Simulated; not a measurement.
## MoPd: the effect of functional

Crystal: MoPd.

```
Pd Mo
1.0
     1.41488    0.81688    4.73587
    -1.41488    0.81688    4.73587
     0.00000   -1.63377    4.73587
Pd Mo
1 1
Direct
  0.50000 0.50000 0.50000
  0.00000 0.00000 0.00000
```

The cell comes from a database or a generator and needn't be the stable form of this composition.

The cell isn't the ideal one: volume scaled by 1.06.

Alike in all runs:

| Item | Value |
| --- | --- |
| Program | unnamed code |
| Task | single point |
| Potentials or basis | built-in PAW |
| k mesh | 11 × 11 × 11 |
| Occupations | fermi-dirac, width 0.05 eV |
| Spin | no spin polarisation |

```tsv
functional	cutoff	pressure (GPa)
LDA	420 eV (not typed: the program's choice for these potentials)	-24.5
PBEsol	420 eV (not typed: the program's choice for these potentials)	?
r2SCAN	500 eV (not typed: the program's choice for these potentials)	-16.2
```

Task: What does the run with functional PBEsol give?

Result: Pressure -19.9 GPa.

Caveats: the PAW data sets come from PBE, with cores solved anew for the run's functional, which leaves a small shift of forces and pressure.

Runs at the PBE level aren't shown here.

Wall time of the runs with 2 atoms in the input: LDA single point, 7.7 s; PBEsol single point, 8.7 s; r2SCAN single point, 21 s. They ran on 2 threads of Intel Xeon at 2.5 GHz (Skylake/Cascade Lake). The times give a sense of scale, and aren't a controlled comparison. The hosts were shared, and the program was a development build.
